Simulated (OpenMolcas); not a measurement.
# Eu³⁺ among point charges: CASSCF levels and susceptibility

Aim: the splitting of the states of Eu³⁺ in the field of 6 point charges, its lowest levels with spin-orbit coupling and its magnetic susceptibility.

The numbers are computed with OpenMolcas 26.06 (state-averaged CASSCF, spin-orbit coupling by RASSI with atomic mean-field integrals), except any that are marked as measured or tabulated.

## Step 1: What is computed

* Species: Eu³⁺ (europium, Z = 63, 60 electrons)
* Basis: ANO-RCC-VDZP [7s6p4d2f1g], 68 functions
* Scalar Hamiltonian: DKH2, point nucleus
* Inactive shells: 1s 2s 2p 3s 3p 3d 4s 4p 4d 5s 5p
* Active space: 6 electrons in 7 orbitals (4f)
* Some configurations of this space: 4f⁶
* Orbitals: optimised for the highest spin of each parity, averaged over all roots

The outer shells:

4f6
```
4f [↑ ][↑ ][↑ ][↑ ][↑ ][↑ ][  ]
```

The ion sits among 6 point charges of -0.5 e arranged as a trigonal prism (D3h), 2.8 Å from the ion, with a polar angle of 57.9° against the regular 49.1°.

Each step is its own input file, run in one work folder so that later steps find the files of earlier ones. Labels, J, g values, rates, χT and fits are worked out afterwards by a script from the matrices that RASSI stores.

## Step 2: Basis and integrals

Contents of a.inp:

```
&GATEWAY
Coord
1

Eu 0.0 0.0 0.0
Basis=ANO-RCC-VDZP
Group=NoSym
NoMove
AngMom=0.0 0.0 0.0
AMFI
XField
6 Angstrom 0
2.372928 0.000000 1.486343 -0.500000
-1.186464 2.055016 1.486343 -0.500000
-1.186464 -2.055016 1.486343 -0.500000
2.372928 0.000000 -1.486343 -0.500000
-1.186464 2.055016 -1.486343 -0.500000
-1.186464 -2.055016 -1.486343 -0.500000
&SEWARD
```

What it wrote:

```text
Basis set label: EU.ANO-RCC...7S6P4D2F1G.

      Electronic valence basis set:
      ------------------
      Associated Effective Charge  63.000000 au
      Associated Actual Charge     63.000000 au
      Nuclear Model: Point charge

      Shell  nPrim  nBasis  Cartesian Spherical Contaminant
         s      25       7        X
         p      22       6        X
         d      15       4                 X
         f      11       2                 X
         g       4       1                 X
                  Relativistic Douglas-Kroll-Hess integrals:
                    - DKH order of Hamiltonian: 2
                    - DKH order of Properties : 0
                  Atomic mean-field integrals
```

## Step 3: Reference wave functions, septets, 7 roots

Contents of a.inp:

```
&RASSCF
FileOrb=start.orb
Symmetry=1
Spin=7
nActEl=6 0 0
Inactive=27
Ras2=7
CIRoot=7 7 1
SDav=7
CIMx=300
Iter=120 100
PrWF=0.3
OrbListing=Nothing
MaxOrb=0
>>> COPY $Project.JobIph JOB001
```

start.orb holds the contracted functions of the basis, ordered by shell, or the orbitals of the step before.

What it wrote:

```text
Wave function specifications:
      -----------------------------

      Number of closed shell electrons          54
      Number of electrons in active shells       6
      Max number of holes in RAS1 space          0
      Max nr of electrons in RAS3 space          0
      Number of inactive orbitals               27
      Number of active orbitals                  7
      Number of secondary orbitals              34
      Spin quantum number                      3.0
      State symmetry                             1
Orbital specifications:
      -----------------------

      Symmetry species                           1
                                                 a
      Frozen orbitals                            0
      Inactive orbitals                         27
      Active orbitals                            7
      RAS1 orbitals                              0
      RAS2 orbitals                              7
      RAS3 orbitals                              0
      Secondary orbitals                        34
      Deleted orbitals                           0
      Number of basis functions                 68
      Number of CSFs                             7
      Number of root(s) required                 7
      Iter CI   SX   CI       RASSCF       Energy    max ROT     max BLB   max BLB  Level Ln srch  Step   QN
          iter iter root      energy       change     param      element    value   shift minimum  type update
 Nr of preliminary CI iterations:   1
      Total energies have been shifted. Add               -10000.00 au
        1   1    7    0  -835.06770613    0.00E+00  -9.31E-02   26  41 1 -2.95E-01*  0.00   0.00    SX    NO
        2   1    7    0  -835.17518215   -1.07E-01* -6.81E-02   21  50 1 -1.48E-01*  0.36   0.00    SX    NO
        3   1    7    0  -835.20955219   -3.44E-02* -4.22E-02   18  42 1  9.62E-02*  0.11   0.00    SX    NO
        4   1    7    0  -835.21773173   -8.18E-03*  3.10E-02   27  42 1  6.17E-02*  0.27   0.00    SX    NO
        5   1    7    0  -835.22308489   -5.35E-03*  1.16E-02   18  42 1  4.46E-02*  0.15   0.60    LS   YES
        6   1    6    0  -835.22753098   -4.45E-03* -6.93E-04   18  42 1  4.47E-03*  0.20   1.07    QN   YES
        7   1    5    0  -835.22755119   -2.02E-05* -5.19E-05   25  47 1  1.58E-04*  0.20   1.02    QN   YES
        8   1    4    0  -835.22755125   -5.93E-08* -3.01E-05   26  43 1 -6.37E-05   0.20   1.25    QN   YES
        9   1    4    0  -835.22755125   -6.33E-09  -1.87E-05   21  50 1 -1.27E-05   0.20   1.00    QN   YES
      Convergence after  9 iterations
       10   1    4    0  -835.22755125   -4.57E-10  -1.87E-05   34  35 1 -3.53E-06   0.20   1.00    QN   YES
      Natural orbitals and occupation numbers for root  1
      sym 1:   1.000000   1.000000   1.000000   1.000000   1.000000   1.000000   0.000000
      Natural orbitals and occupation numbers for root  2
      sym 1:   0.000000   1.000000   1.000000   1.000000   1.000000   1.000000   1.000000
      Natural orbitals and occupation numbers for root  3
      sym 1:   1.000000   1.000000   1.000000   1.000000   1.000000  -0.000000   1.000000
::    RASSCF root number  1 Total energy: -10835.22781232
::    RASSCF root number  2 Total energy: -10835.22777382
::    RASSCF root number  3 Total energy: -10835.22764940
::    RASSCF root number  4 Total energy: -10835.22764940
::    RASSCF root number  5 Total energy: -10835.22735176
::    RASSCF root number  6 Total energy: -10835.22735176
::    RASSCF root number  7 Total energy: -10835.22727031
```

## Step 4: CASSCF: quintets, 140 roots

Contents of a.inp:

```
&RASSCF
FileOrb=start.orb
Symmetry=1
Spin=5
nActEl=6 0 0
Inactive=27
Ras2=7
CIRoot=140 140 1
SDav=140
CIMx=300
Iter=120 100
PrWF=0.3
OrbListing=Nothing
MaxOrb=0
CIOnly
>>> COPY $Project.JobIph JOB002
```

What it wrote:

```text
Wave function specifications:
      -----------------------------

      Number of closed shell electrons          54
      Number of electrons in active shells       6
      Max number of holes in RAS1 space          0
      Max nr of electrons in RAS3 space          0
      Number of inactive orbitals               27
      Number of active orbitals                  7
      Number of secondary orbitals              34
      Spin quantum number                      2.0
      State symmetry                             1
Orbital specifications:
      -----------------------

      Symmetry species                           1
                                                 a
      Frozen orbitals                            0
      Inactive orbitals                         27
      Active orbitals                            7
      RAS1 orbitals                              0
      RAS2 orbitals                              7
      RAS3 orbitals                              0
      Secondary orbitals                        34
      Deleted orbitals                           0
      Number of basis functions                 68
      Number of CSFs                           140
      Number of root(s) required               140
      Iter CI   SX   CI       RASSCF       Energy    max ROT     max BLB   max BLB  Level Ln srch  Step   QN
          iter iter root      energy       change     param      element    value   shift minimum  type update
 Nr of preliminary CI iterations:   1
        1   1    0    0-10835.00429100    0.00E+00   0.00E+00   31  56 1 -1.73E-02*  0.00   0.00    SX    NO
      Natural orbitals and occupation numbers for root  1
      sym 1:   0.778727   0.818780   0.909598   0.924487   0.882044   0.909821   0.776543
      Natural orbitals and occupation numbers for root  2
      sym 1:   0.778723   0.818780   0.909738   0.924487   0.909682   0.882045   0.776546
      Natural orbitals and occupation numbers for root  3
      sym 1:   0.950840   0.818502   0.815650   0.830323   0.815650   0.818502   0.950534
::    RASSCF root number  1 Total energy: -10835.11702711
::    RASSCF root number  2 Total energy: -10835.11702711
::    RASSCF root number  3 Total energy: -10835.11693882
::    RASSCF root number  4 Total energy: -10835.11693352
::    RASSCF root number  5 Total energy: -10835.11693352
::    RASSCF root number  6 Total energy: -10835.10113552
::    RASSCF root number  7 Total energy: -10835.10112713
::    RASSCF root number  8 Total energy: -10835.10112713
::    RASSCF root number  9 Total energy: -10835.10112158
::    RASSCF root number 10 Total energy: -10835.10112158
::    RASSCF root number 11 Total energy: -10835.10110282
::    RASSCF root number 12 Total energy: -10835.10110282
::    RASSCF root number 13 Total energy: -10835.10107110
::    RASSCF root number 14 Total energy: -10835.10105870
::    RASSCF root number 15 Total energy: -10835.10101968
::    RASSCF root number 16 Total energy: -10835.10101968
::    RASSCF root number 17 Total energy: -10835.10099247
::    RASSCF root number 18 Total energy: -10835.10099247
::    RASSCF root number 19 Total energy: -10835.10097873
::    RASSCF root number 20 Total energy: -10835.10097873
::    RASSCF root number 21 Total energy: -10835.10095989
::    RASSCF root number 22 Total energy: -10835.10095976
::    RASSCF root number 23 Total energy: -10835.09536270
::    RASSCF root number 24 Total energy: -10835.09536270
::    RASSCF root number 25 Total energy: -10835.09532774
::    RASSCF root number 26 Total energy: -10835.09532087
::    RASSCF root number 27 Total energy: -10835.09524452
::    RASSCF root number 28 Total energy: -10835.09524452
::    RASSCF root number 29 Total energy: -10835.09515987
::    RASSCF root number 30 Total energy: -10835.09515987
```

CIOnly: the orbitals of an earlier block are kept, and only the CI is solved.

## Step 5: CASSCF: triplets, 162 roots

Contents of a.inp:

```
&RASSCF
FileOrb=start.orb
Symmetry=1
Spin=3
nActEl=6 0 0
Inactive=27
Ras2=7
CIRoot=162 162 1
SDav=588
CIMx=300
Iter=120 100
PrWF=0.3
OrbListing=Nothing
MaxOrb=0
CIOnly
>>> COPY $Project.JobIph JOB003
```

What it wrote:

```text
Wave function specifications:
      -----------------------------

      Number of closed shell electrons          54
      Number of electrons in active shells       6
      Max number of holes in RAS1 space          0
      Max nr of electrons in RAS3 space          0
      Number of inactive orbitals               27
      Number of active orbitals                  7
      Number of secondary orbitals              34
      Spin quantum number                      1.0
      State symmetry                             1
Orbital specifications:
      -----------------------

      Symmetry species                           1
                                                 a
      Frozen orbitals                            0
      Inactive orbitals                         27
      Active orbitals                            7
      RAS1 orbitals                              0
      RAS2 orbitals                              7
      RAS3 orbitals                              0
      Secondary orbitals                        34
      Deleted orbitals                           0
      Number of basis functions                 68
      Number of CSFs                           588
      Number of root(s) required               162
      Iter CI   SX   CI       RASSCF       Energy    max ROT     max BLB   max BLB  Level Ln srch  Step   QN
          iter iter root      energy       change     param      element    value   shift minimum  type update
 Nr of preliminary CI iterations:   1
        1   1    0    0-10834.99672659    0.00E+00   0.00E+00   31  56 1 -1.85E-02*  0.00   0.00    SX    NO
      Natural orbitals and occupation numbers for root  1
      sym 1:   0.863510   0.855390   0.856574   0.852015   0.856574   0.855390   0.860547
      Natural orbitals and occupation numbers for root  2
      sym 1:   0.852503   0.853536   0.865602   0.862812   0.859320   0.855737   0.850490
      Natural orbitals and occupation numbers for root  3
      sym 1:   0.853979   0.865667   0.852510   0.862816   0.859036   0.855726   0.850266
::    RASSCF root number  1 Total energy: -10835.02358101
::    RASSCF root number  2 Total energy: -10835.02357941
::    RASSCF root number  3 Total energy: -10835.02357941
::    RASSCF root number  4 Total energy: -10835.01821901
::    RASSCF root number  5 Total energy: -10835.01821559
::    RASSCF root number  6 Total energy: -10835.01821559
::    RASSCF root number  7 Total energy: -10835.01820632
::    RASSCF root number  8 Total energy: -10835.01820632
::    RASSCF root number  9 Total energy: -10835.01819804
::    RASSCF root number 10 Total energy: -10835.01817766
::    RASSCF root number 11 Total energy: -10835.01816613
::    RASSCF root number 12 Total energy: -10835.01816613
::    RASSCF root number 13 Total energy: -10835.01814697
::    RASSCF root number 14 Total energy: -10835.01814697
::    RASSCF root number 15 Total energy: -10835.01812707
::    RASSCF root number 16 Total energy: -10835.01812572
::    RASSCF root number 17 Total energy: -10835.01810429
::    RASSCF root number 18 Total energy: -10835.01810429
::    RASSCF root number 19 Total energy: -10835.01807749
::    RASSCF root number 20 Total energy: -10835.01807749
::    RASSCF root number 21 Total energy: -10835.01803886
::    RASSCF root number 22 Total energy: -10835.01803885
::    RASSCF root number 23 Total energy: -10835.01797569
::    RASSCF root number 24 Total energy: -10835.01797569
::    RASSCF root number 25 Total energy: -10835.01786779
::    RASSCF root number 26 Total energy: -10835.01786779
::    RASSCF root number 27 Total energy: -10835.01381307
::    RASSCF root number 28 Total energy: -10835.01380670
::    RASSCF root number 29 Total energy: -10835.01380670
::    RASSCF root number 30 Total energy: -10835.01378929
```

CIOnly: the orbitals of an earlier block are kept, and only the CI is solved.

[end of part 1 of 2]

Run time: the OpenMolcas run behind this took 66 s on one thread (processor not recorded).
